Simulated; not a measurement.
**AlGaO (singlet): PBE, BLYP, r2SCAN, PBE0, B3LYP, wB97M-V, B2PLYP, RPA-PBE over vertical spin and charge gaps, cc-pVDZ**

How well do these functionals follow the top wave-function level for AlGaO (singlet) over vertical spin and charge gaps?

The runs use an electronic-structure code, Gaussian basis; cc-pVDZ, all electrons in the functionals, frozen cores in the correlation of double hybrids and RPA.

Plan: PBE, BLYP, r2SCAN, PBE0, B3LYP, wB97M-V, B2PLYP, RPA-PBE, at charge 0, singlet; charge 0, triplet; charge 1, doublet.

8 further runs of the same task are left out: 7 for a known fault of the program, 1 set aside as unsound or not needed.

### Step 1. The geometry

The geometry is a PBE0/def2-TZVP stationary point (not a proven minimum). No spin-orbit coupling is included. The filled d shell of Ga may be among the frozen orbitals whatever the setting's name suggests; the logs give the count.

3 atoms, charge 0, spin multiplicity 1.

Atoms are counted from 1 here; the program's logs count them from 0.

Bond lengths: Al1–Ga2 2.689 Å, Ga2–O3 1.662 Å. Angles: Al1–Ga2–O3 180.0°.

No dispersion term is added; wB97M-V holds VV10 nonlocal correlation. B3LYP takes the VWN-RPA correlation.

The geometry shown and the zero of energy belong to the point charge 0, singlet. The yardstick, UCCSD(T), and other wave-function levels (R restricted, U unrestricted, valence and pair active spaces) come from earlier runs.

### Step 2. PBE, charge 0, singlet

The input, in.yaml:

```yaml
crystal:
  periodic: [false, false, false]
  atoms:
    - {symbol: Al, position_ang: [0.000000, 0.000000, 2.346363]}
    - {symbol: Ga, position_ang: [0.000000, 0.000000, -0.342375]}
    - {symbol: O, position_ang: [0.000000, 0.000000, -2.003988]}
basis:
  gaussian: {orbitals: cc-pVDZ}
magnetization: {spin_polarized: true, initial_magnetization: 0}
hamiltonian: {xc: {name: PBE}}
output: {orbitals: {seedname: orbitals}}
```

Command:

```bash
> dft run in.yaml --threads 1 --pin off --events-out ev --progress --plain --max-ram 4096MiB --backend cpu
```

The program printed:

```text
Functional definition: PBE
  name "PBE"
  cite "Perdew, Burke & Ernzerhof, Phys. Rev. Lett. 77, 3865 (1996) doi:10.1103/PhysRevLett.77.3865"
  parent pbe
  parameter kappa = 0.804
  parameter beta = 0.06672455060314922
  exchange = pbe_x(kappa = kappa, mu = beta*pi^2/3)
  correlation = pbe_c(beta = beta)
766 factors; their error is unknown
mean field evaluation 1: about -60992.5021 eV, gradient 5.5e1 eV
mean field evaluation 2: about -60702.5820 eV, gradient 1.4e2 eV
mean field evaluation 4: about -60853.0078 eV, gradient 1.1e2 eV
mean field evaluation 8: about -61001.7542 eV, gradient 1.8e1 eV
mean field evaluation 16: about -60999.0846 eV, gradient 2.7e1 eV
mean field evaluation 32: about -61003.6086 eV, gradient 2.5e-5 eV
mean field evaluation 64: about -61005.8588 eV, gradient 9.9e0 eV
mean field -61006.37818456 eV, -2241.9430466743 hartree, gradient 1.7e-5 eV, S^2 0.000000; 8 other end points of the search recorded, 0 dependent functions left out
reference -61006.37821791 eV, -2241.9430478999 hartree; 26, 26 occupied and 33, 33 virtual orbitals, 766 factors
Total energy: -61006.37821791 eV, -2241.9430478999 hartree
```

It took 5.5 s on 1 thread of AMD EPYC 7R13, shared host.

From the report: ⟨S²⟩ of the determinant 0.000 (pure singlet: 0.00).

### Step 3. PBE, charge 0, triplet

Changes to in.yaml since step 2:

```diff
@@ -8,3 +8,3 @@
   gaussian: {orbitals: cc-pVDZ}
-magnetization: {spin_polarized: true, initial_magnetization: 0}
+magnetization: {spin_polarized: true, initial_magnetization: 2}
 hamiltonian: {xc: {name: PBE}}
```

The command is unchanged.

The program printed:

```text
Functional definition: PBE
  name "PBE"
  cite "Perdew, Burke & Ernzerhof, Phys. Rev. Lett. 77, 3865 (1996) doi:10.1103/PhysRevLett.77.3865"
  parent pbe
  parameter kappa = 0.804
  parameter beta = 0.06672455060314922
  exchange = pbe_x(kappa = kappa, mu = beta*pi^2/3)
  correlation = pbe_c(beta = beta)
766 factors; their error is unknown
mean field evaluation 1: about -60991.0256 eV, gradient 5.4e1 eV
mean field evaluation 2: about -60692.4044 eV, gradient 1.5e2 eV
mean field evaluation 4: about -60908.5453 eV, gradient 9.2e1 eV
mean field evaluation 8: about -60999.5959 eV, gradient 2.0e1 eV
mean field evaluation 16: about -61004.9914 eV, gradient 1.1e-5 eV
mean field evaluation 32: about -61003.6299 eV, gradient 1.2e-2 eV
mean field evaluation 64: about -61001.0720 eV, gradient 1.9e1 eV
mean field -61004.99137418 eV, -2241.8920823326 hartree, gradient 1.1e-5 eV, S^2 2.005681; 10 other end points of the search recorded, 0 dependent functions left out
reference -61004.99140980 eV, -2241.8920836418 hartree; 27, 25 occupied and 32, 34 virtual orbitals, 766 factors
Total energy: -61004.99140980 eV, -2241.8920836418 hartree
```

Wall time 8 s (1 thread of AMD EPYC 7R13, shared host).

From the report: ⟨S²⟩ of the determinant 2.006 (pure triplet: 2.00).

From charge 0, singlet: +32.0 kcal/mol.

### Step 4. PBE, charge 1, doublet

Changes to in.yaml since step 3:

```diff
@@ -8,3 +8,4 @@
   gaussian: {orbitals: cc-pVDZ}
-magnetization: {spin_polarized: true, initial_magnetization: 2}
+total_charge: 1
+magnetization: {spin_polarized: true, initial_magnetization: 1}
 hamiltonian: {xc: {name: PBE}}
```

Launched as before.

The program printed (excerpt; [...] marks lines left out):

```text
Functional definition: PBE
  name "PBE"
  cite "Perdew, Burke & Ernzerhof, Phys. Rev. Lett. 77, 3865 (1996) doi:10.1103/PhysRevLett.77.3865"
  parent pbe
[...]
766 factors; their error is unknown
[...]
mean field -60998.12529595 eV, -2241.6397586119 hartree, gradient 7.8e-6 eV, S^2 0.760320; 8 other end points of the search recorded, 0 dependent functions left out
reference -60998.12533443 eV, -2241.6397600259 hartree; 26, 25 occupied and 33, 34 virtual orbitals, 766 factors
Total energy: -60998.12533443 eV, -2241.6397600259 hartree
```

Wall time 7.5 s (1 thread of AMD EPYC 7R13, shared host).

From the report: ⟨S²⟩ of the determinant 0.760 (pure doublet: 0.75).

From charge 0, singlet: +190.3 kcal/mol.

### Step 5. BLYP, charge 0, singlet

Changes to in.yaml since step 4:

```diff
@@ -8,5 +8,3 @@
   gaussian: {orbitals: cc-pVDZ}
-total_charge: 1
-magnetization: {spin_polarized: true, initial_magnetization: 1}
-hamiltonian: {xc: {name: PBE}}
-output: {orbitals: {seedname: orbitals}}
+magnetization: {spin_polarized: true, initial_magnetization: 0}
+hamiltonian: {xc: {name: BLYP}}
```

Launched as before.

The program printed (excerpt; [...] marks lines left out):

```text
Functional definition: BLYP
  name "BLYP"
  cite "Becke, Phys. Rev. A 38, 3098 (1988) doi:10.1103/PhysRevA.38.3098"
  cite "Lee, Yang & Parr, Phys. Rev. B 37, 785 (1988) doi:10.1103/PhysRevB.37.785"
[...]
766 factors; their error is unknown
[...]
mean field -61022.12506662 eV, -2242.5217339165 hartree, gradient 1.8e-5 eV, S^2 0.000000; 8 other end points of the search recorded, 0 dependent functions left out
reference -61022.12534003 eV, -2242.5217439640 hartree; 26, 26 occupied and 33, 33 virtual orbitals, 766 factors
Total energy: -61022.12534003 eV, -2242.5217439640 hartree
```

It took 5.5 s on 1 thread of AMD EPYC 7R13, shared host.

From the report: ⟨S²⟩ of the determinant 0.000 (pure singlet: 0.00).

### Step 6. BLYP, charge 0, triplet

Changes to in.yaml since step 5:

```diff
@@ -8,3 +8,3 @@
   gaussian: {orbitals: cc-pVDZ}
-magnetization: {spin_polarized: true, initial_magnetization: 0}
+magnetization: {spin_polarized: true, initial_magnetization: 2}
 hamiltonian: {xc: {name: BLYP}}
```

Launched as before.

The program printed (excerpt; [...] marks lines left out):

```text
Functional definition: BLYP
  name "BLYP"
  cite "Becke, Phys. Rev. A 38, 3098 (1988) doi:10.1103/PhysRevA.38.3098"
  cite "Lee, Yang & Parr, Phys. Rev. B 37, 785 (1988) doi:10.1103/PhysRevB.37.785"
[...]
766 factors; their error is unknown
[...]
mean field -61020.59667307 eV, -2242.4655664894 hartree, gradient 1.2e-5 eV, S^2 2.005323; 9 other end points of the search recorded, 0 dependent functions left out
reference -61020.59694541 eV, -2242.4655764975 hartree; 27, 25 occupied and 32, 34 virtual orbitals, 766 factors
Total energy: -61020.59694541 eV, -2242.4655764975 hartree
```

It took 8 s on 1 thread of AMD EPYC 7R13, shared host.

From the report: ⟨S²⟩ of the determinant 2.005 (pure triplet: 2.00).

From charge 0, singlet: +35.2 kcal/mol.

### Step 7. BLYP, charge 1, doublet

Changes to in.yaml since step 6:

```diff
@@ -8,3 +8,4 @@
   gaussian: {orbitals: cc-pVDZ}
-magnetization: {spin_polarized: true, initial_magnetization: 2}
+total_charge: 1
+magnetization: {spin_polarized: true, initial_magnetization: 1}
 hamiltonian: {xc: {name: BLYP}}
```

Same command.

The program printed (excerpt; [...] marks lines left out):

```text
Functional definition: BLYP
  name "BLYP"
  cite "Becke, Phys. Rev. A 38, 3098 (1988) doi:10.1103/PhysRevA.38.3098"
  cite "Lee, Yang & Parr, Phys. Rev. B 37, 785 (1988) doi:10.1103/PhysRevB.37.785"
[...]
766 factors; their error is unknown
[...]
mean field -61014.01181882 eV, -2242.2235775590 hartree, gradient 3.8e-6 eV, S^2 0.759521; 9 other end points of the search recorded, 0 dependent functions left out
reference -61014.01210179 eV, -2242.2235879579 hartree; 26, 25 occupied and 33, 34 virtual orbitals, 766 factors
Total energy: -61014.01210179 eV, -2242.2235879579 hartree
```

Wall time 9 s (1 thread of AMD EPYC 7R13, shared host).

From the report: ⟨S²⟩ of the determinant 0.760 (pure doublet: 0.75).

From charge 0, singlet: +187.1 kcal/mol.

### Step 8. r2SCAN, charge 0, singlet

Changes to in.yaml since step 7:

```diff
@@ -8,4 +8,4 @@
   gaussian: {orbitals: cc-pVDZ}
-total_charge: 1
-magnetization: {spin_polarized: true, initial_magnetization: 1}
-hamiltonian: {xc: {name: BLYP}}
+magnetization: {spin_polarized: true, initial_magnetization: 0}
+hamiltonian: {xc: {name: r2SCAN}}
+output: {forces: true}
```

The command is unchanged.

The program printed (excerpt; [...] marks lines left out):

```text
Functional definition: r2SCAN
  name "r2SCAN"
  cite "Furness, Kaplan, Ning, Perdew & Sun, J. Phys. Chem. Lett. 11, 8208 (2020) doi:10.1021/acs.jpclett.0c02405"
  cite "Furness, Kaplan, Ning, Perdew & Sun, J. Phys. Chem. Lett. 11, 9248 (2020) doi:10.1021/acs.jpclett.0c03077"
  parent r2scan
[...]
766 factors; their error is unknown
[...]
mean field -61017.60406415 eV, -2242.3555901401 hartree, gradient 1.4e-5 eV, S^2 0.000000; 5 other end points of the search recorded, 0 dependent functions left out
[...]
reference -61017.60407888 eV, -2242.3555906813 hartree; 26, 26 occupied and 33, 33 virtual orbitals, 766 factors
Total energy: -61017.60407888 eV, -2242.3555906813 hartree
Atom 0 at     0.000000     0.000000     2.346363 Å, force     0.000000     0.000000    -0.062348 eV/Å
Atom 1 at     0.000000     0.000000    -0.342375 Å, force    -0.000000    -0.000000     0.830782 eV/Å
Atom 2 at     0.000000     0.000000    -2.003988 Å, force     0.000000     0.000000    -0.768434 eV/Å
Dipole moment:     0.000000    -0.000000     1.302059 e Å
```

Run time: 11 s. Hardware: 1 thread of AMD EPYC 7R13, shared host.

From the report: ⟨S²⟩ of the determinant 0.000 (pure singlet: 0.00).

### Step 9. r2SCAN, charge 0, triplet

Changes to in.yaml since step 8:

```diff
@@ -8,4 +8,3 @@
   gaussian: {orbitals: cc-pVDZ}
-magnetization: {spin_polarized: true, initial_magnetization: 0}
+magnetization: {spin_polarized: true, initial_magnetization: 2}
 hamiltonian: {xc: {name: r2SCAN}}
-output: {forces: true}
```

The command is unchanged.

The program printed (excerpt; [...] marks lines left out):

```text
Functional definition: r2SCAN
  name "r2SCAN"
  cite "Furness, Kaplan, Ning, Perdew & Sun, J. Phys. Chem. Lett. 11, 8208 (2020) doi:10.1021/acs.jpclett.0c02405"
  cite "Furness, Kaplan, Ning, Perdew & Sun, J. Phys. Chem. Lett. 11, 9248 (2020) doi:10.1021/acs.jpclett.0c03077"
  parent r2scan
[...]
766 factors; their error is unknown
[...]
mean field -61016.38782545 eV, -2242.3108941923 hartree, gradient 2.0e-5 eV, S^2 2.016354; 10 other end points of the search recorded, 0 dependent functions left out
reference -61016.38784058 eV, -2242.3108947480 hartree; 27, 25 occupied and 32, 34 virtual orbitals, 766 factors
Total energy: -61016.38784058 eV, -2242.3108947480 hartree
```

Wall time 26 s (1 thread of AMD EPYC 7R13, shared host).

From the report: ⟨S²⟩ of the determinant 2.016 (pure triplet: 2.00).

From charge 0, singlet: +28.0 kcal/mol.

### Step 10. r2SCAN, charge 1, doublet

Changes to in.yaml since step 9:

```diff
@@ -8,3 +8,4 @@
   gaussian: {orbitals: cc-pVDZ}
-magnetization: {spin_polarized: true, initial_magnetization: 2}
+total_charge: 1
+magnetization: {spin_polarized: true, initial_magnetization: 1}
 hamiltonian: {xc: {name: r2SCAN}}
```

Same command.

The program printed (excerpt; [...] marks lines left out):

```text
Functional definition: r2SCAN
  name "r2SCAN"
  cite "Furness, Kaplan, Ning, Perdew & Sun, J. Phys. Chem. Lett. 11, 8208 (2020) doi:10.1021/acs.jpclett.0c02405"
  cite "Furness, Kaplan, Ning, Perdew & Sun, J. Phys. Chem. Lett. 11, 9248 (2020) doi:10.1021/acs.jpclett.0c03077"
  parent r2scan
[...]
766 factors; their error is unknown
[...]
mean field -61009.35152377 eV, -2242.0523148749 hartree, gradient 6.0e-6 eV, S^2 0.782698; 4 other end points of the search recorded, 0 dependent functions left out
reference -61009.35154019 eV, -2242.0523154784 hartree; 26, 25 occupied and 33, 34 virtual orbitals, 766 factors
Total energy: -61009.35154019 eV, -2242.0523154784 hartree
```

Wall time 15 s (1 thread of AMD EPYC 7R13, shared host).

From the report: ⟨S²⟩ of the determinant 0.783 (pure doublet: 0.75).

From charge 0, singlet: +190.3 kcal/mol.

### Step 11. PBE0, charge 0, singlet

Changes to in.yaml since step 10:

```diff
@@ -8,4 +8,4 @@
   gaussian: {orbitals: cc-pVDZ}
-total_charge: 1
-magnetization: {spin_polarized: true, initial_magnetization: 1}
-hamiltonian: {xc: {name: r2SCAN}}
+magnetization: {spin_polarized: true, initial_magnetization: 0}
+hamiltonian: {xc: {name: PBE0}}
+output: {forces: true, orbitals: {seedname: orbitals}}
```

Same command.

The program printed (excerpt; [...] marks lines left out):

```text
Functional definition: PBE0
  name "PBE0"
  cite "Adamo & Barone, J. Chem. Phys. 110, 6158 (1999) doi:10.1063/1.478522"
  cite "Perdew, Burke & Ernzerhof, Phys. Rev. Lett. 77, 3865 (1996) doi:10.1103/PhysRevLett.77.3865"
  parent pbe
[...]
636 factors; integrals over basis functions are off by at most 5.7e-4 eV
[...]
mean field -61007.50897965 eV, -2241.9846026272 hartree, gradient 1.3e-5 eV, S^2 0.000000; 2 other end points of the search recorded, 0 dependent functions left out
[...]
reference -61007.50900469 eV, -2241.9846035477 hartree; 26, 26 occupied and 33, 33 virtual orbitals, 636 factors
Total energy: -61007.50900469 eV, -2241.9846035477 hartree
Atom 0 at     0.000000     0.000000     2.346363 Å, force     0.000000     0.000000     0.003349 eV/Å
Atom 1 at     0.000000     0.000000    -0.342375 Å, force    -0.000000    -0.000000     0.477680 eV/Å
Atom 2 at     0.000000     0.000000    -2.003988 Å, force     0.000000     0.000000    -0.481029 eV/Å
Dipole moment:     0.000000    -0.000000     1.394743 e Å
```

Run time: 3.1 s. Hardware: 1 thread of AMD EPYC 7R13, shared host.

From the report: ⟨S²⟩ of the determinant 0.000 (pure singlet: 0.00).

### Step 12. PBE0, charge 0, triplet

Changes to in.yaml since step 11:

```diff
@@ -8,4 +8,4 @@
   gaussian: {orbitals: cc-pVDZ}
-magnetization: {spin_polarized: true, initial_magnetization: 0}
+magnetization: {spin_polarized: true, initial_magnetization: 2}
 hamiltonian: {xc: {name: PBE0}}
-output: {forces: true, orbitals: {seedname: orbitals}}
+output: {orbitals: {seedname: orbitals}}
```

Launched as before.

The program printed (excerpt; [...] marks lines left out):

```text
Functional definition: PBE0
  name "PBE0"
  cite "Adamo & Barone, J. Chem. Phys. 110, 6158 (1999) doi:10.1063/1.478522"
  cite "Perdew, Burke & Ernzerhof, Phys. Rev. Lett. 77, 3865 (1996) doi:10.1103/PhysRevLett.77.3865"
  parent pbe
[...]
636 factors; integrals over basis functions are off by at most 5.7e-4 eV
[...]
mean field -61006.16937182 eV, -2241.9353729477 hartree, gradient 1.8e-5 eV, S^2 2.018134; 4 other end points of the search recorded, 0 dependent functions left out
reference -61006.16939863 eV, -2241.9353739327 hartree; 27, 25 occupied and 32, 34 virtual orbitals, 636 factors
Total energy: -61006.16939863 eV, -2241.9353739327 hartree
```

It took 5.5 s on 1 thread of AMD EPYC 7R13, shared host.

From the report: ⟨S²⟩ of the determinant 2.018 (pure triplet: 2.00).

From charge 0, singlet: +30.9 kcal/mol.

### Step 13. PBE0, charge 1, doublet

Changes to in.yaml since step 12:

```diff
@@ -8,3 +8,4 @@
   gaussian: {orbitals: cc-pVDZ}
-magnetization: {spin_polarized: true, initial_magnetization: 2}
+total_charge: 1
+magnetization: {spin_polarized: true, initial_magnetization: 1}
 hamiltonian: {xc: {name: PBE0}}
```

The command is unchanged.

The program printed (excerpt; [...] marks lines left out):

```text
Functional definition: PBE0
  name "PBE0"
  cite "Adamo & Barone, J. Chem. Phys. 110, 6158 (1999) doi:10.1063/1.478522"
  cite "Perdew, Burke & Ernzerhof, Phys. Rev. Lett. 77, 3865 (1996) doi:10.1103/PhysRevLett.77.3865"
  parent pbe
[...]
636 factors; integrals over basis functions are off by at most 5.7e-4 eV
[...]
mean field -60999.24336622 eV, -2241.6808469365 hartree, gradient 4.3e-6 eV, S^2 0.798214; 5 other end points of the search recorded, 0 dependent functions left out
reference -60999.24339542 eV, -2241.6808480096 hartree; 26, 25 occupied and 33, 34 virtual orbitals, 636 factors
Total energy: -60999.24339542 eV, -2241.6808480096 hartree
```

It took 8.5 s on 1 thread of AMD EPYC 7R13, shared host.

From the report: ⟨S²⟩ of the determinant 0.798 (pure doublet: 0.75).

From charge 0, singlet: +190.6 kcal/mol.

### Step 14. B3LYP, charge 0, singlet

Changes to in.yaml since step 13:

```diff
@@ -8,5 +8,3 @@
   gaussian: {orbitals: cc-pVDZ}
-total_charge: 1
-magnetization: {spin_polarized: true, initial_magnetization: 1}
-hamiltonian: {xc: {name: PBE0}}
-output: {orbitals: {seedname: orbitals}}
+magnetization: {spin_polarized: true, initial_magnetization: 0}
+hamiltonian: {xc: {name: B3LYP}}
```

Same command.

The program printed (excerpt; [...] marks lines left out):

```text
Functional definition: B3LYP
  name "B3LYP"
  cite "Stephens, Devlin, Chabalowski & Frisch, J. Phys. Chem. 98, 11623 (1994) doi:10.1021/j100096a001"
  cite "Becke, Phys. Rev. A 38, 3098 (1988) doi:10.1103/PhysRevA.38.3098"
  cite "Lee, Yang & Parr, Phys. Rev. B 37, 785 (1988) doi:10.1103/PhysRevB.37.785"
  cite "Vosko, Wilk & Nusair, Can. J. Phys. 58, 1200 (1980) doi:10.1139/p80-159"
[...]
636 factors; integrals over basis functions are off by at most 5.7e-4 eV
[...]
mean field -61021.71437902 eV, -2242.5066414253 hartree, gradient 1.8e-5 eV, S^2 0.000000; 2 other end points of the search recorded, 0 dependent functions left out
reference -61021.71458366 eV, -2242.5066489456 hartree; 26, 26 occupied and 33, 33 virtual orbitals, 636 factors
Total energy: -61021.71458366 eV, -2242.5066489456 hartree
```

Run time: 2.6 s. Hardware: 1 thread of AMD EPYC 7R13, shared host.

From the report: ⟨S²⟩ of the determinant 0.000 (pure singlet: 0.00).

### Step 15. B3LYP, charge 0, triplet

Changes to in.yaml since step 14:

```diff
@@ -8,3 +8,3 @@
   gaussian: {orbitals: cc-pVDZ}
-magnetization: {spin_polarized: true, initial_magnetization: 0}
+magnetization: {spin_polarized: true, initial_magnetization: 2}
 hamiltonian: {xc: {name: B3LYP}}
```

Launched as before.

The program printed (excerpt; [...] marks lines left out):

```text
Functional definition: B3LYP
  name "B3LYP"
  cite "Stephens, Devlin, Chabalowski & Frisch, J. Phys. Chem. 98, 11623 (1994) doi:10.1021/j100096a001"
  cite "Becke, Phys. Rev. A 38, 3098 (1988) doi:10.1103/PhysRevA.38.3098"
  cite "Lee, Yang & Parr, Phys. Rev. B 37, 785 (1988) doi:10.1103/PhysRevB.37.785"
  cite "Vosko, Wilk & Nusair, Can. J. Phys. 58, 1200 (1980) doi:10.1139/p80-159"
[...]
636 factors; integrals over basis functions are off by at most 5.7e-4 eV
[...]
mean field -61020.20963720 eV, -2242.4513431834 hartree, gradient 2.5e-5 eV, S^2 2.014662; 4 other end points of the search recorded, 0 dependent functions left out
reference -61020.20984041 eV, -2242.4513506514 hartree; 27, 25 occupied and 32, 34 virtual orbitals, 636 factors
Total energy: -61020.20984041 eV, -2242.4513506514 hartree
```

It took 5 s on 1 thread of AMD EPYC 7R13, shared host.

From the report: ⟨S²⟩ of the determinant 2.015 (pure triplet: 2.00).

From charge 0, singlet: +34.7 kcal/mol.

### Step 16. B3LYP, charge 1, doublet

Changes to in.yaml since step 15:

```diff
@@ -8,3 +8,4 @@
   gaussian: {orbitals: cc-pVDZ}
-magnetization: {spin_polarized: true, initial_magnetization: 2}
+total_charge: 1
+magnetization: {spin_polarized: true, initial_magnetization: 1}
 hamiltonian: {xc: {name: B3LYP}}
```

The command is unchanged.

The program printed (excerpt; [...] marks lines left out):

```text
Functional definition: B3LYP
  name "B3LYP"
  cite "Stephens, Devlin, Chabalowski & Frisch, J. Phys. Chem. 98, 11623 (1994) doi:10.1021/j100096a001"
  cite "Becke, Phys. Rev. A 38, 3098 (1988) doi:10.1103/PhysRevA.38.3098"
  cite "Lee, Yang & Parr, Phys. Rev. B 37, 785 (1988) doi:10.1103/PhysRevB.37.785"
  cite "Vosko, Wilk & Nusair, Can. J. Phys. 58, 1200 (1980) doi:10.1139/p80-159"
[...]
636 factors; integrals over basis functions are off by at most 5.7e-4 eV
[...]
mean field -61013.42585800 eV, -2242.2020438961 hartree, gradient 6.2e-6 eV, S^2 0.780678; 6 other end points of the search recorded, 0 dependent functions left out
reference -61013.42607308 eV, -2242.2020518002 hartree; 26, 25 occupied and 33, 34 virtual orbitals, 636 factors
Total energy: -61013.42607308 eV, -2242.2020518002 hartree
```

Wall time 10 s (1 thread of AMD EPYC 7R13, shared host).

From the report: ⟨S²⟩ of the determinant 0.781 (pure doublet: 0.75).

From charge 0, singlet: +191.1 kcal/mol.

(Continued in part 2 of 2.)
